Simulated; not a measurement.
**ScAl: where the electrons are**

Aim: see in ScAl how the density differs from that of free atoms, which states sit where, how charge passes between sublattices, where an added electron goes and how the functional moves the density. The geometry is as listed and is not relaxed.

Program: an electronic-structure code. Level of theory: DFT PBE, scalar-relativistic, plane waves, PAW. These are calculated values, not measurements.

**1. The system as given**

It takes space group Pm-3m (No. 221, cubic). The conventional cell has a = 3.370 Å, b = 3.370 Å, c = 3.370 Å, α = 90.00°, β = 90.00°, γ = 90.00°. Around Sc (site symmetry m-3m) lie 8 Al at 2.92 Å. Al (site symmetry m-3m) is surrounded by 8 Sc at 2.92 Å.

Structure file:

```
Sc Al
1.0
     3.37035    0.00000    0.00000
     0.00000    3.37035    0.00000
     0.00000    0.00000    3.37035
Sc Al
1 1
Direct
  0.50000 0.50000 0.50000
  0.00000 0.00000 0.00000
```

The structure comes from the Materials Project (structure only).

**2. The base run**

input.yaml reads:

```yaml
crystal:
  lattice:
    - [3.37034897, 0.0, 0.0]
    - [0.0, 3.37034897, 0.0]
    - [0.0, 0.0, 3.37034897]
  atoms:
    - { symbol: Sc, position: [0.5, 0.5, 0.5] }
    - { symbol: Al, position: [0.0, 0.0, 0.0] }
basis:
  ecutwfc: 420
  fft_grid_basis: typed
kpoints:
  mp_grid: { grid: [10, 10, 10] }
hamiltonian:
  xc: pbe
  pseudopotentials: { kind: paw }
scf:
  occupations: { method: gaussian, width: 0.05 }
output:
  forces: true
  stress: true
  eigenvalues: true
  bader: true
  write_density: true
  volumetric_format: npy
  elf: true
```

Run with:

```
$ dft run input.yaml --threads 1 --pin off --max-ram 2560MiB --backend cpu --events-out ev --progress --plain --runs-dir out
```

What it wrote, cut to the lines that bear on the results:

```text
Warning: RAYON_NUM_THREADS=1 ignored (pool sized by the plan → 1); use --threads N
[...]
Pseudopotentials: kind: paw
Pseudopotential: Sc, paw, valence charge 11, recommended cutoff 420 eV (normal), Sc.paw
Pseudopotential: Al, paw, valence charge 3, recommended cutoff 420 eV (normal), Al.paw
Functional definition: PBE
[...]
Crystal: 2 atoms, lattice volume = 38.285 Å³
Basis set: ecut = 420 eV, 739 PW (Γ), exchange–correlation on 48×48×48 points (8 copies of the dense FFT grid, shifted against one another)
Bands: 11, of which v1, the nominal top of the filled ones, is band 7 counted from 1 (6 counted from 0)
Symmetry: 48 space group operations
Space group: Pm-3m (ITA 221), of the structure as read, at distance tolerance 3.4e-5 Å
k-points: 56 of 1000
[...]
SCF iter   1: F=—  HF=-2674.211554 eV  |F-HF|=—  |Δ(HF+E_count)|=         —  Δρ=1.93e-3  dr2=2.92e-3  ethr=1.77e-3  ⟨swp⟩=5.1  Hψ=3277  notcnv=0
[...]
SCF iter   6: F=-2674.210398 eV  HF=-2674.210398 eV  |F-HF|=4.55e-13  |Δ(HF+E_count)|=   1.50e-9  Δρ=2.35e-7  dr2=9.27e-12  ethr=1.93e-11  ⟨swp⟩=1.8  Hψ=1797  notcnv=0
[...]
SCF converged after 6 iterations
Free energy (F): -2674.210398 eV
[...]
E sigma→0 (E₀):  -2674.209812 eV
Entropy (-TS):   -0.001173 eV (-0.586 meV/atom)
Fermi energy:    9.668774 eV
[...]
--- Forces (eV/Å), atoms counted from 1 ---
  atom   1  Sc     0.00000000     0.00000000     0.00000000
  atom   2  Al    -0.00000000    -0.00000000    -0.00000000
[...]
--- Stress (GPa, compression-positive) ---
        0.545026      -0.000000       0.000000
        0.000000       0.545026       0.000000
        0.000000       0.000000       0.545026
  P = ⅓ Tr σ = 0.5450 GPa (5.450 kbar)
--- Band table (eV; the first three rows and the last of 56) ---
  k-point 0: bands = ["-39.8260", "-18.4078", "-18.4078", "-18.4078", "1.1648", "8.9641", "8.9641", "12.3365", "12.3365", "12.3365", "13.3490"]
[...]
--- Bader charges: 2 sites ---
  site symbol  charge [e]  shift [e]
     0     Sc      1.1523     0.0000
     1     Al     -1.1523     0.0000
  estimated error of the sums over rays = 2.5e-4 e
```

Wall time 15 s (1 thread of Arm Neoverse N1, shared host); peak memory 0.3 GiB.

**3. Density, ELF and deformation density**

Density in a lattice plane of the grid's cell (edges 3.37 and 3.37 Å, at 0.000 of the third edge), which holds Al.

Ten even steps from ' ' (0.07 e/Å³) to '@' (0.22 e/Å³):
```
      ::==##@@@@@@%%####**####%%@@@@@@##==::    
    ..--++%%@@@@@@%%##******##%%@@@@@@%%++--..  
::--==++##@@@@@@%%##**********##%%@@@@@@##++==--
****##%%@@@@@@%%##****++++++****##%%@@@@@@%%##**
@@@@@@@@@@@@%%##**++++++++++++++**##%%@@@@@@@@@@
@@@@@@@@%%%%##**++++==========++++**##%%%%@@@@@@
@@@@%%%%####**++++==============++++**####%%%%@@
%%%%####****++++====----------====++++****####%%
######****++++====--------------====++++****####
####****++++++====--------------====++++++****##
######****++++====--------------====++++****####
%%%%####****++++====----------====++++****####%%
@@@@%%%%####**++++==============++++**####%%%%@@
@@@@@@@@%%%%##**++++==========++++**##%%%%@@@@@@
@@@@@@@@@@@@%%##**++++++++++++++**##%%@@@@@@@@@@
****##%%@@@@@@%%##****++++++****##%%@@@@@@%%##**
::--==++##@@@@@@%%##**********##%%@@@@@@##++==--
    ..--++%%@@@@@@%%##******##%%@@@@@@%%++--..  
      ::==##@@@@@@%%####**####%%@@@@@@##==::    
      ..--**@@@@@@%%##########%%@@@@@@**--..    
```
Columns run along the first of these edges and rows up along the second, over one cell in 24 and 20 even steps from the bottom left corner. Atoms in the plane (fractional): Al at (0.00, 0.00).

ELF in the same plane.

Values, 12 rows by 12 columns:
```
0.18 0.07 0.20 0.62 0.75 0.73 0.72 0.73 0.75 0.62 0.20 0.07
0.11 0.20 0.45 0.66 0.70 0.67 0.65 0.67 0.70 0.66 0.45 0.20
0.59 0.62 0.66 0.66 0.61 0.56 0.53 0.56 0.61 0.66 0.66 0.62
0.77 0.75 0.70 0.61 0.52 0.44 0.40 0.44 0.52 0.61 0.70 0.75
0.76 0.73 0.67 0.56 0.44 0.34 0.31 0.34 0.44 0.56 0.67 0.73
0.74 0.72 0.65 0.53 0.40 0.31 0.27 0.31 0.40 0.53 0.65 0.72
0.76 0.73 0.67 0.56 0.44 0.34 0.31 0.34 0.44 0.56 0.67 0.73
0.77 0.75 0.70 0.61 0.52 0.44 0.40 0.44 0.52 0.61 0.70 0.75
0.59 0.62 0.66 0.66 0.61 0.56 0.53 0.56 0.61 0.66 0.66 0.62
0.11 0.20 0.45 0.66 0.70 0.67 0.65 0.67 0.70 0.66 0.45 0.20
0.18 0.07 0.20 0.62 0.75 0.73 0.72 0.73 0.75 0.62 0.20 0.07
0.48 0.18 0.11 0.59 0.77 0.76 0.74 0.76 0.77 0.59 0.11 0.18
```
Columns run along the first of these edges and rows up along the second, over one cell in 12 and 12 even steps from the bottom left corner. Atoms in the plane (fractional): Al at (0.00, 0.00).

Both are smooth fields of the valence electrons: close to the nuclei they are not physical.

The highest ELF values outside the cores: 0.77 beside Al, off the lines to its neighbours, 1.1 Å from Al.

The reference for the deformation density is the superposition of neutral spherical atoms (taken from a run stopped after its first cycle, not shown).

Deformation density: the crystal less neutral atoms. These are valence pseudo-densities (PAW): inside the atomic spheres they are not the true ones.

Deformation density in a lattice plane of the grid's cell (edges 3.37 and 3.37 Å, at 0.000 of the third edge), which holds Al.

Ten even steps from ' ' (-59.16 × 10⁻³ e/Å³) to '@' (39.49 × 10⁻³ e/Å³):
```
          ::==**##%%@@@@@@@@@@%%##**==::        
        ..--==**##%%@@@@@@@@@@%%##**==--..      
      ..::--++**##%%%%@@@@@@%%%%##**++--::..    
::::::----==++**####%%%%%%%%%%####**++==----::::
========++++****##################****++++======
**************######################************
##################**************################
@@%%%%%%%%%%######**************######%%%%%%%%%%
@@@@@@@@%%%%####********++********####%%%%@@@@@@
@@@@@@@@%%%%####******++++++******####%%%%@@@@@@
@@@@@@@@%%%%####********++********####%%%%@@@@@@
@@%%%%%%%%%%######**************######%%%%%%%%%%
##################**************################
**************######################************
========++++****##################****++++======
::::::----==++**####%%%%%%%%%%####**++==----::::
      ..::--++**##%%%%@@@@@@%%%%##**++--::..    
        ..--==**##%%@@@@@@@@@@%%##**==--..      
          ::==**##%%@@@@@@@@@@%%##**==::        
..        ::==**##%%@@@@@@@@@@%%##**==::        
```
Columns run along the first of these edges and rows up along the second, over one cell in 24 and 20 even steps from the bottom left corner. Atoms in the plane (fractional): Al at (0.00, 0.00).

> Describe the bonding charge.

- Al–Sc (2.92 Å): Δρ is about zero at the midpoint.
- Outside the cores the largest gain is 0.04 e/Å³, 1.7 Å from an Al nucleus, and the largest loss 0.03 e/Å³, at the edge of the Al core regions.
- In all about 0.13 e an atom is rearranged against the free atoms.
- Bader charges: Sc +1.15 and Al −1.15 e.

> Does the calculation give a gap?

It is a metal at this level of theory.

**4. Energy-resolved densities and projections**

The windows are set from the levels of the base run, in eV from its Fermi level.

Changes to input.yaml since step 2:

```diff
@@ -18,9 +18,26 @@
   occupations: { method: gaussian, width: 0.05 }
+  n_extra_bands: 6
 output:
   forces: true
-  stress: true
+  stress: false
   eigenvalues: true
-  bader: true
-  write_density: true
+  bader: false
+  write_density: false
   volumetric_format: npy
-  elf: true
+  band_densities:
+    - { e_range: [-0.25, 0.25] }
+    - { e_range: [-1.2, 0.0] }
+    - { e_range: [0.0, 1.2] }
+    - { e_range: [-8.52, -5.67] }
+    - { e_range: [-5.67, -2.83] }
+  dos:
+    e_range: [-30, 8]
+    de: 0.02
+    method: { smearing: { sigma: 0.03, scheme: gaussian } }
+    projected: { site_lists: { Al: [Al], Sc: [Sc] } }
+checkpoint:
+  read: start.run
+  write: ck
+  compress: false
+  write_wavefunctions: false
+  write_every: 100000
```

Run with:

```
$ dft run input.yaml --threads 1 --pin off --max-ram 2560MiB --backend cpu --events-out ev --progress --plain --runs-dir out
```

What it wrote, cut to the lines that bear on the results:

```text
Warning: RAYON_NUM_THREADS=1 ignored (pool sized by the plan → 1); use --threads N
scf.n_extra_bands = 6 over 7 filled bands (N_el = 14.0): the run solves 13 bands
[...]
[... 4 set-up lines as earlier in the session ...]
[...]
Crystal: 2 atoms, lattice volume = 38.285 Å³
Basis set: ecut = 420 eV, 739 PW (Γ), exchange–correlation on 48×48×48 points (8 copies of the dense FFT grid, shifted against one another)
Bands: 13, of which v1, the nominal top of the filled ones, is band 7 counted from 1 (6 counted from 0)
[... 2 set-up lines as earlier in the session ...]
k-points: 56 of 1000
[...]
Free energy (F): -2674.210398 eV
[...]
E sigma→0 (E₀):  -2674.209812 eV
Entropy (-TS):   -0.001173 eV (-0.586 meV/atom)
Fermi energy:    9.668776 eV
[...]
--- Forces (eV/Å), atoms counted from 1 ---
  atom   1  Sc     0.00000000    -0.00000000     0.00000000
  atom   2  Al    -0.00000000     0.00000000    -0.00000000
[...]
--- Band table (eV; the first three rows and the last of 56) ---
  k-point 0: bands = ["-39.8260", "-18.4078", "-18.4078", "-18.4078", "1.1648", "8.9641", "8.9641", "12.3365", "12.3365", "12.3365", "13.3490", "13.3490", "13.3490"]
[...]
--- Band densities, each state counted as filled ---
  window                                       electrons  max residual (eV)  cut levels
  e_range: [-0.25, 0.25]                        0.406000             1.6e-4           0
  e_range: [-1.2, 0]                            1.204000             2.3e-6           0
  e_range: [0, 1.2]                             2.718000             3.1e-4           0
  e_range: [-8.52, -5.67]                       0.952000             1.4e-6           0
  e_range: [-5.67, -2.83]                       1.616000             1.9e-6           0
```

Run time: 3 s. Hardware: 1 thread of Arm Neoverse N1, shared host; peak memory 0.3 GiB.

```csv
window (eV from the Fermi level),what it holds,electrons a cell,main Löwdin character
−8.5 to −5.7 eV,the lower third of the occupied valence band,0.95,"Al 3s (45 %), Sc 4s (25 %) and Al 3p (20 %)"
−5.7 to −2.8 eV,the middle third of the occupied valence band,1.62,"Al 3p (35 %), Al 3s (30 %) and Sc 3d (25 %)"
−1.2 to 0.0 eV,the filled states just under the Fermi level,1.20,Sc 3d (70 %) and Al 3p (25 %)
−0.25 to +0.25 eV,the states at the Fermi level,0.41,"Sc 3d (75 %), Al 3p (10 %) and Sc 4s (10 %)"
0.0 to +1.2 eV,the empty states just over the Fermi level,2.72,Sc 3d (80 %) and Al 3p (15 %)
```

Density of the states at the Fermi level, scaled to one electron a cell, in a lattice plane of the grid's cell (edges 3.37 and 3.37 Å, at 0.000 of the third edge), which holds Al.

Ten even steps from ' ' (2.58 × 10⁻³ per Å³) to '@' (39 × 10⁻³ per Å³):
```
        ....::::::..............::::::....      
      ....::::::::::..........::::::::::....    
    ....::------::::::::::::::::::------::....  
....::::----------------------------------::::..
::::::::------======================------::::::
::::::::----======++++++++++++++======----::::::
....::::----====++****######****++====----::::..
......::::--==++**####%%%%%%####**++==--::::....
......::::--==++**##%%@@@@@@%%##**++==--::::....
........::--==++**%%%%@@@@@@%%%%**++==--::......
......::::--==++**##%%@@@@@@%%##**++==--::::....
......::::--==++**####%%%%%%####**++==--::::....
....::::----====++****######****++====----::::..
::::::::----======++++++++++++++======----::::::
::::::::------======================------::::::
....::::----------------------------------::::..
    ....::------::::::::::::::::::------::....  
      ....::::::::::..........::::::::::....    
        ....::::::..............::::::....      
          ..::::..................::::..        
```
Columns run along the first of these edges and rows up along the second, over one cell in 24 and 20 even steps from the bottom left corner. Atoms in the plane (fractional): Al at (0.00, 0.00).

Löwdin projections on the PAW files' atomic orbitals give Sc 3d (75 %), Al 3p (10 %) and Sc 4s (10 %). In space (atomic cells sized by Bader volumes) the density divides as Sc about 60 % and Al about 40 %. The two measures cut space differently, so they differ for states that reach between the atoms. 

**5. The crystal without its Al atoms**

The atoms left keep their places in the same cell.

Changes to input.yaml since step 2:

```diff
@@ -7,3 +7,2 @@
     - { symbol: Sc, position: [0.5, 0.5, 0.5] }
-    - { symbol: Al, position: [0.0, 0.0, 0.0] }
 basis:
@@ -17,3 +16,3 @@
 scf:
-  occupations: { method: gaussian, width: 0.05 }
+  occupations: { method: gaussian, width: 0.1 }
 output:
@@ -25,2 +24 @@
   volumetric_format: npy
-  elf: true
```

Run with:

```
$ dft run input.yaml --threads 1 --pin off --max-ram 2560MiB --backend cpu --events-out ev --progress --plain --runs-dir out
```

What it wrote, cut to the lines that bear on the results:

```text
Warning: RAYON_NUM_THREADS=1 ignored (pool sized by the plan → 1); use --threads N
[...]
[... 3 set-up lines as earlier in the session ...]
[...]
Crystal: 1 atoms, lattice volume = 38.285 Å³
Basis set: ecut = 420 eV, 739 PW (Γ), exchange–correlation on 48×48×48 points (8 copies of the dense FFT grid, shifted against one another)
Bands: 10, of which v1, the nominal top of the filled ones, is band 6 counted from 1 (5 counted from 0)
[... 2 set-up lines as earlier in the session ...]
k-points: 56 of 1000
[...]
SCF iter   1: F=—  HF=-2134.681850 eV  |F-HF|=—  |Δ(HF+E_count)|=         —  Δρ=4.15e-3  dr2=5.12e-3  ethr=1.77e-3  ⟨swp⟩=4.2  Hψ=2934  notcnv=0
[...]
the search or the solves at the SCF's close seem to have found levels that the self-consistency loop had missed (the run counts 1). By its estimate they hold under 1e-12 electrons; where the run keeps them, the occupations were computed again with them
[...]
SCF converged after 6 iterations
Free energy (F): -2134.681228 eV
[...]
E sigma→0 (E₀):  -2134.671071 eV
Entropy (-TS):   -0.020315 eV (-20.315 meV/atom)
Fermi energy:    5.109540 eV
[...]
--- Forces (eV/Å), atoms counted from 1 ---
  atom   1  Sc     0.00000000     0.00000000     0.00000000
[...]
--- Stress (GPa, compression-positive) ---
       -7.395329       0.000000       0.000000
        0.000000      -7.395329       0.000000
        0.000000       0.000000      -7.395329
  P = ⅓ Tr σ = -7.3953 GPa (-73.953 kbar)
--- Band table (eV; the first three rows and the last of 56) ---
  k-point 0: bands = ["-45.3246", "-23.8431", "-23.8431", "-23.8431", "0.9412", "4.8802", "4.8802", "7.4961", "7.4961", "7.4961"]
[...]
--- Bader charges: 1 site ---
  site symbol  charge [e]  shift [e]
     0     Sc      0.0000     0.0000
  estimated error of the sums over rays = 1.1e-6 e
```

Run time: 5.3 s. Hardware: 1 thread of Arm Neoverse N1, shared host; peak memory 0.28 GiB.

**6. The Al sublattice alone**

The atoms left keep their places in the same cell.

Changes to input.yaml since step 2:

```diff
@@ -6,3 +6,2 @@
   atoms:
-    - { symbol: Sc, position: [0.5, 0.5, 0.5] }
     - { symbol: Al, position: [0.0, 0.0, 0.0] }
@@ -17,3 +16,3 @@
 scf:
-  occupations: { method: gaussian, width: 0.05 }
+  occupations: { method: gaussian, width: 0.1 }
 output:
@@ -25,2 +24 @@
   volumetric_format: npy
-  elf: true
```

Run with:

```
$ dft run input.yaml --threads 1 --pin off --max-ram 2560MiB --backend cpu --events-out ev --progress --plain --runs-dir out
```

What it wrote, cut to the lines that bear on the results:

```text
Warning: RAYON_NUM_THREADS=1 ignored (pool sized by the plan → 1); use --threads N
[...]
[... 3 set-up lines as earlier in the session ...]
[...]
Crystal: 1 atoms, lattice volume = 38.285 Å³
Basis set: ecut = 420 eV, 739 PW (Γ), exchange–correlation on 48×48×48 points (8 copies of the dense FFT grid, shifted against one another)
Bands: 6, of which v1, the nominal top of the filled ones, is band 2 counted from 1 (1 counted from 0)
[... 2 set-up lines as earlier in the session ...]
k-points: 56 of 1000
[...]
SCF iter   1: F=—  HF=-536.281624 eV  |F-HF|=—  |Δ(HF+E_count)|=         —  Δρ=1.22e-3  dr2=3.83e-4  ethr=1.77e-3  ⟨swp⟩=5.4  Hψ=3095  notcnv=0
[...]
SCF iter   6: F=-536.282782 eV  HF=-536.282782 eV  |F-HF|=1.42e-9  |Δ(HF+E_count)|=   2.52e-9  Δρ=2.20e-6  dr2=3.49e-9  ethr=1.32e-10  ⟨swp⟩=2.7  Hψ=1182  notcnv=0
[...]
SCF converged after 6 iterations
Free energy (F): -536.282782 eV
[...]
E sigma→0 (E₀):  -536.280573 eV
Entropy (-TS):   -0.004419 eV (-4.419 meV/atom)
Fermi energy:    1.459327 eV
[...]
--- Forces (eV/Å), atoms counted from 1 ---
  atom   1  Al     0.00000000     0.00000000     0.00000000
[...]
--- Stress (GPa, compression-positive) ---
       -7.847014      -0.000000       0.000000
       -0.000000      -7.847014       0.000000
        0.000000      -0.000000      -7.847014
  P = ⅓ Tr σ = -7.8470 GPa (-78.470 kbar)
--- Band table (eV; the first three rows and the last of 56) ---
  k-point 0: bands = ["-5.2339", "6.6788", "6.6788", "6.6788", "7.9570", "7.9570"]
[...]
--- Bader charges: 1 site ---
  site symbol  charge [e]  shift [e]
     0     Al      0.0000     0.0000
  estimated error of the sums over rays = 1.7e-7 e
```

Wall time 4.3 s (1 thread of Arm Neoverse N1, shared host); peak memory 0.25 GiB.

(Continued in part 2 of 2.)
